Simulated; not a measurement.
**CH₇AlOSi: single points with varied inputs**

Aim: run CH₇AlOSi under a spread of inputs, and see what each costs and gives.

Computed with an electronic-structure code, Gaussian basis. Level: the settings change from run to run.

### 1 The molecule

The geometry comes from an earlier relaxation with PBE0-D4 in a triple-zeta def2 set; it is a stationary point, not always the lowest conformer.

11 atoms, charge 0, spin multiplicity 1.

Atoms are counted from 1 here; the program's logs count them from 0.

O1–Si2 1.728 Å, O1–Al4 1.990 Å, O1–H5 0.958 Å, Si2–C3 1.820 Å, Si2–Al4 2.750 Å, Si2–H6 1.486 Å, Si2–H7 1.486 Å, C3–Al4 2.028 Å, C3–H8 1.091 Å, C3–H9 1.091 Å, Al4–H10 1.594 Å, Al4–H11 1.593 Å. Angles: Si2–O1–Al4 95.1°, Si2–O1–H5 127.7°, Al4–O1–H5 137.2°, O1–Si2–C3 93.6°, O1–Si2–Al4 46.1°, O1–Si2–H6 106.6°, O1–Si2–H7 106.6°, C3–Si2–Al4 47.5°, C3–Si2–H6 119.2°, C3–Si2–H7 119.0°, Al4–Si2–H6 124.6°, Al4–Si2–H7 123.7°, H6–Si2–H7 109.1°, Si2–C3–Al4 91.1°, Si2–C3–H8 113.9°, Si2–C3–H9 113.9°, Al4–C3–H8 113.7°, Al4–C3–H9 113.7° and more.

### 2 B2GP-PLYP/6-31G*

This run has atoms shaken by 0.15 Å.

The input, in.yaml:

```yaml
crystal:
  periodic: [false, false, false]
  atoms:
    - {symbol: O, position_ang: [-0.769092, 0.559570, -0.945579]}
    - {symbol: Si, position_ang: [-0.205760, 1.122726, 0.723617]}
    - {symbol: C, position_ang: [0.531762, -0.370806, 1.000054]}
    - {symbol: Al, position_ang: [0.334445, -1.243274, -1.102948]}
    - {symbol: H, position_ang: [-0.961431, 1.209906, -1.364753]}
    - {symbol: H, position_ang: [-1.529204, 1.044098, 1.081346]}
    - {symbol: H, position_ang: [0.661581, 2.362701, 0.454188]}
    - {symbol: H, position_ang: [0.193462, -1.288984, 2.063457]}
    - {symbol: H, position_ang: [1.789825, -0.354110, 1.448101]}
    - {symbol: H, position_ang: [1.398870, -1.192765, -2.054244]}
    - {symbol: H, position_ang: [-0.758012, -2.272437, -1.204622]}
basis:
  gaussian: {orbitals: "6-31G*"}
hamiltonian: {xc: {name: B2GP-PLYP}}
output: {forces: true}
```

On the command line:

```bash
$ dft run in.yaml --threads 2 --pin off --events-out ev --progress --plain --max-ram 4352MiB
```

Output, shortened:

```text
Functional definition: B2GP-PLYP
  name "B2GP-PLYP"
  cite "Karton, Tarnopolsky, Lamère, Schatz & Martin, J. Phys. Chem. A 112, 12868 (2008) doi:10.1021/jp801805p"
  cite "Becke, Phys. Rev. A 38, 3098 (1988) doi:10.1103/PhysRevA.38.3098"
  cite "Lee, Yang & Parr, Phys. Rev. B 37, 785 (1988) doi:10.1103/PhysRevB.37.785"
[...]
821 factors; integrals over basis functions are off by at most 8.3e-4 eV
[...]
mean field -17649.25027476 eV, -648.5979845059 hartree, gradient 6.2e-6 eV, S^2 0.000000; 0 other end points of the search recorded, 0 dependent functions left out
12 core orbitals not correlated: weight in the atoms' cores, before any rotation towards them, 1.000 or more for the frozen orbitals, at most 0.000 for the correlated occupied ones
reference -17649.25041196 eV, -648.5979895479 hartree; 12, 12 occupied and 58, 58 virtual orbitals, 821 factors
second order -14.43975712 eV of doubles, -0.00000000 eV of singles
[...]
Total energy: -17654.44872452 eV, -648.7890240110 hartree
Atom 0 at    -0.769092     0.559570    -0.945579 Å, force     5.176671   -12.359078     8.972713 eV/Å
Atom 1 at    -0.205760     1.122726     0.723617 Å, force     0.049469     1.208913    -2.997364 eV/Å
Atom 2 at     0.531762    -0.370806     1.000054 Å, force     6.232318    -7.377500     4.970140 eV/Å
Atom 3 at     0.334445    -1.243274    -1.102948 Å, force    -2.172453     2.274399     3.858648 eV/Å
Atom 4 at    -0.961431     1.209906    -1.364753 Å, force    -4.189467    12.845143    -9.603090 eV/Å
Atom 5 at    -1.529204     1.044098     1.081346 Å, force    -2.422370     1.292634     1.674339 eV/Å
Atom 6 at     0.661581     2.362701     0.454188 Å, force    -0.875717    -0.540575     0.433983 eV/Å
Atom 7 at     0.193462    -1.288984     2.063457 Å, force     0.347476     3.131623    -3.539872 eV/Å
Atom 8 at     1.789825    -0.354110     1.448101 Å, force    -3.625315     0.277025    -1.795098 eV/Å
Atom 9 at     1.398870    -1.192765    -2.054244 Å, force     2.352468     0.281359    -1.878280 eV/Å
Atom 10 at    -0.758012    -2.272437    -1.204622 Å, force    -0.873080    -1.033943    -0.096119 eV/Å
Dipole moment:     0.010534     0.619301     0.118869 e Å
```

Wall time 3.1 s (2 threads of Intel Xeon Platinum 8488C, shared host).

Largest force 16.576 eV/Å, dipole 3.03 D.

### 3 LC-wPBE/def2-TZVP

Set apart from the defaults: finite nuclei.

The input, in.yaml:

```yaml
crystal:
  periodic: [false, false, false]
  atoms:
    - {symbol: O, position_ang: [-0.656112, 0.619271, -0.968968]}
    - {symbol: Si, position_ang: [-0.295197, 1.038150, 0.668529]}
    - {symbol: C, position_ang: [0.598023, -0.514643, 0.990265]}
    - {symbol: Al, position_ang: [0.270943, -1.140902, -0.910304]}
    - {symbol: H, position_ang: [-1.127439, 1.143791, -1.617575]}
    - {symbol: H, position_ang: [-1.597581, 1.276957, 1.342137]}
    - {symbol: H, position_ang: [0.468425, 2.311693, 0.622144]}
    - {symbol: H, position_ang: [0.129110, -1.146093, 1.745998]}
    - {symbol: H, position_ang: [1.653030, -0.376808, 1.230329]}
    - {symbol: H, position_ang: [1.481602, -1.028861, -1.940555]}
    - {symbol: H, position_ang: [-0.859603, -2.239654, -1.141599]}
basis:
  gaussian: {orbitals: def2-TZVP, nuclear_model: gaussian}
hamiltonian: {xc: {name: LC-wPBE}}
output: {forces: true}
```

Launched as before.

Output, shortened:

```text
Functional definition: LC-wPBE
  name "LC-wPBE"
  cite "Vydrov & Scuseria, J. Chem. Phys. 125, 234109 (2006) doi:10.1063/1.2409292"
  cite "Heyd & Scuseria, J. Chem. Phys. 120, 7274 (2004) doi:10.1063/1.1668634"
  cite "Ernzerhof & Perdew, J. Chem. Phys. 109, 3313 (1998) doi:10.1063/1.476928"
  cite "Perdew, Burke & Ernzerhof, Phys. Rev. Lett. 77, 3865 (1996) doi:10.1103/PhysRevLett.77.3865"
  parent pbe
[...]
1150 factors; their error is unknown
449 factors; integrals over basis functions are off by at most 2.2e-5 eV
[...]
mean field -17669.63003988 eV, -649.3469270601 hartree, gradient 4.3e-5 eV, S^2 0.000000; 0 other end points of the search recorded, 0 dependent functions left out
[...]
reference -17669.63003989 eV, -649.3469270604 hartree; 24, 24 occupied and 154, 154 virtual orbitals, 1150 factors
Total energy: -17669.63003989 eV, -649.3469270604 hartree
[...]
Atom 1 at    -0.295197     1.038150     0.668529 Å, force     0.064029    -0.102409     0.035660 eV/Å
Atom 2 at     0.598023    -0.514643     0.990265 Å, force    -0.053660     0.071851    -0.053681 eV/Å
Atom 3 at     0.270943    -1.140902    -0.910304 Å, force     0.029384     0.008534     0.103961 eV/Å
Atom 4 at    -1.127439     1.143791    -1.617575 Å, force    -0.000116    -0.012039    -0.015527 eV/Å
Atom 5 at    -1.597581     1.276957     1.342137 Å, force     0.077766    -0.013520    -0.029794 eV/Å
Atom 6 at     0.468425     2.311693     0.622144 Å, force    -0.041765    -0.072259     0.011387 eV/Å
Atom 7 at     0.129110    -1.146093     1.745998 Å, force     0.021442     0.029227    -0.041597 eV/Å
Atom 8 at     1.653030    -0.376808     1.230329 Å, force    -0.051958    -0.006397    -0.015773 eV/Å
Atom 9 at     1.481602    -1.028861    -1.940555 Å, force    -0.047580    -0.009211     0.035985 eV/Å
Atom 10 at    -0.859603    -2.239654    -1.141599 Å, force     0.045469     0.039406     0.004058 eV/Å
Dipole moment:    -0.282076     0.629024     0.101507 e Å
```

Wall time 2.5 s (2 threads of Intel Xeon Platinum 8488C, shared host).

Largest force 0.126 eV/Å, dipole 3.35 D.

### 4 wPBEh/def2-TZVPD

Set apart from the defaults: the search for lower states set to full.

in.yaml: that of step 3 with these lines changed.

```diff
@@ -15,4 +15,5 @@
 basis:
-  gaussian: {orbitals: def2-TZVP, nuclear_model: gaussian}
-hamiltonian: {xc: {name: LC-wPBE}}
+  gaussian: {orbitals: def2-TZVPD}
+hamiltonian: {xc: {name: wPBEh}}
+scf: {lower_state_search: full}
 output: {forces: true}
```

Launched as before.

Output, shortened:

```text
Functional definition: wPBEh
  name "wPBEh"
  cite "Heyd, Scuseria & Ernzerhof, J. Chem. Phys. 118, 8207 (2003) doi:10.1063/1.1564060"
  cite "Krukau, Vydrov, Izmaylov & Scuseria, J. Chem. Phys. 125, 224106 (2006) doi:10.1063/1.2404663"
  cite "Heyd & Scuseria, J. Chem. Phys. 120, 7274 (2004) doi:10.1063/1.1668634"
  cite "Ernzerhof & Perdew, J. Chem. Phys. 109, 3313 (1998) doi:10.1063/1.476928"
  cite "Perdew, Burke & Ernzerhof, Phys. Rev. Lett. 77, 3865 (1996) doi:10.1103/PhysRevLett.77.3865"
  parent pbe
[...]
1305 factors; their error is unknown
185 factors; integrals over basis functions are off by at most 7.8e-7 eV
[...]
mean field -17667.10652205 eV, -649.2541894903 hartree, gradient 8.0e-6 eV, S^2 0.000000; 0 other end points of the search recorded, 0 dependent functions left out
[...]
Atom 1 at    -0.295197     1.038150     0.668529 Å, force     0.000747     0.040993     0.059481 eV/Å
Atom 2 at     0.598023    -0.514643     0.990265 Å, force     0.003686    -0.007506     0.000129 eV/Å
Atom 3 at     0.270943    -1.140902    -0.910304 Å, force     0.012935    -0.036943    -0.015062 eV/Å
Atom 4 at    -1.127439     1.143791    -1.617575 Å, force    -0.010685     0.009775    -0.016487 eV/Å
Atom 5 at    -1.597581     1.276957     1.342137 Å, force     0.004025    -0.000745    -0.004576 eV/Å
Atom 6 at     0.468425     2.311693     0.622144 Å, force    -0.004435    -0.004278    -0.001456 eV/Å
Atom 7 at     0.129110    -1.146093     1.745998 Å, force     0.009177     0.003711    -0.001891 eV/Å
Atom 8 at     1.653030    -0.376808     1.230329 Å, force    -0.007888    -0.003520     0.004338 eV/Å
Atom 9 at     1.481602    -1.028861    -1.940555 Å, force    -0.004726    -0.001215     0.001436 eV/Å
Atom 10 at    -0.859603    -2.239654    -1.141599 Å, force     0.002962     0.003571    -0.001563 eV/Å
Dipole moment:    -0.263340     0.591877     0.102416 e Å
```

Wall time 7 s (2 threads of Intel Xeon Platinum 8488C, shared host); peak memory 0.69 GiB.

Largest force 0.072 eV/Å, dipole 3.15 D.

### 5 rPW86-PBE/def2-TZVP

Set apart from the defaults: a grid of angular degree 23, D3(BJ) dispersion, high accuracy.

in.yaml: that of step 4 with these lines changed.

```diff
@@ -15,5 +15,5 @@
 basis:
-  gaussian: {orbitals: def2-TZVPD}
-hamiltonian: {xc: {name: wPBEh}}
-scf: {lower_state_search: full}
+  gaussian: {orbitals: def2-TZVP, final_grid: {core_spheres: 8, valence_spheres: 7, degree: 23}}
+hamiltonian: {xc: {name: rPW86-PBE}, dispersion: d3bj}
+accuracy: high
 output: {forces: true}
```

Same command.

Output, shortened:

```text
Functional definition: rPW86-PBE
  name "rPW86-PBE"
  cite "Murray, Lee & Langreth, J. Chem. Theory Comput. 5, 2754 (2009) doi:10.1021/ct900365q"
  cite "Perdew, Burke & Ernzerhof, Phys. Rev. Lett. 77, 3865 (1996) doi:10.1103/PhysRevLett.77.3865"
  parent pbe
[...]
3348 factors; integrals over basis functions are off by at most 4.0e-9 eV
[...]
mean field -17698.07780288 eV, -650.3923630678 hartree, gradient 2.5e-8 eV, S^2 0.000000; 0 other end points of the search recorded, 0 dependent functions left out
[...]
reference -17698.07781954 eV, -650.3923636799 hartree; 24, 24 occupied and 154, 154 virtual orbitals, 3348 factors
Total energy: -17698.31570184 eV, -650.4011056935 hartree
Atom 0 at    -0.656112     0.619271    -0.968968 Å, force     0.038130    -0.221542    -0.178989 eV/Å
Atom 1 at    -0.295197     1.038150     0.668529 Å, force    -0.002640     0.350822     0.496850 eV/Å
Atom 2 at     0.598023    -0.514643     0.990265 Å, force     0.100648    -0.129551     0.107154 eV/Å
Atom 3 at     0.270943    -1.140902    -0.910304 Å, force     0.081656    -0.294710    -0.201970 eV/Å
Atom 4 at    -1.127439     1.143791    -1.617575 Å, force    -0.258578     0.280345    -0.363800 eV/Å
Atom 5 at    -1.597581     1.276957     1.342137 Å, force    -0.073923     0.017059     0.037352 eV/Å
Atom 6 at     0.468425     2.311693     0.622144 Å, force     0.039744     0.074617    -0.001348 eV/Å
Atom 7 at     0.129110    -1.146093     1.745998 Å, force    -0.034353    -0.066555     0.082779 eV/Å
Atom 8 at     1.653030    -0.376808     1.230329 Å, force     0.105447     0.005812     0.034405 eV/Å
Atom 9 at     1.481602    -1.028861    -1.940555 Å, force     0.014910    -0.001907    -0.010423 eV/Å
Atom 10 at    -0.859603    -2.239654    -1.141599 Å, force    -0.011041    -0.014391    -0.002011 eV/Å
Dipole moment:    -0.260028     0.581257     0.096361 e Å
```

Run time: 8.5 s. Hardware: 2 threads of Intel Xeon Platinum 8488C, shared host; peak memory 0.75 GiB.

Largest force 0.608 eV/Å, dipole 3.09 D.

(Continued in part 2 of 2.)
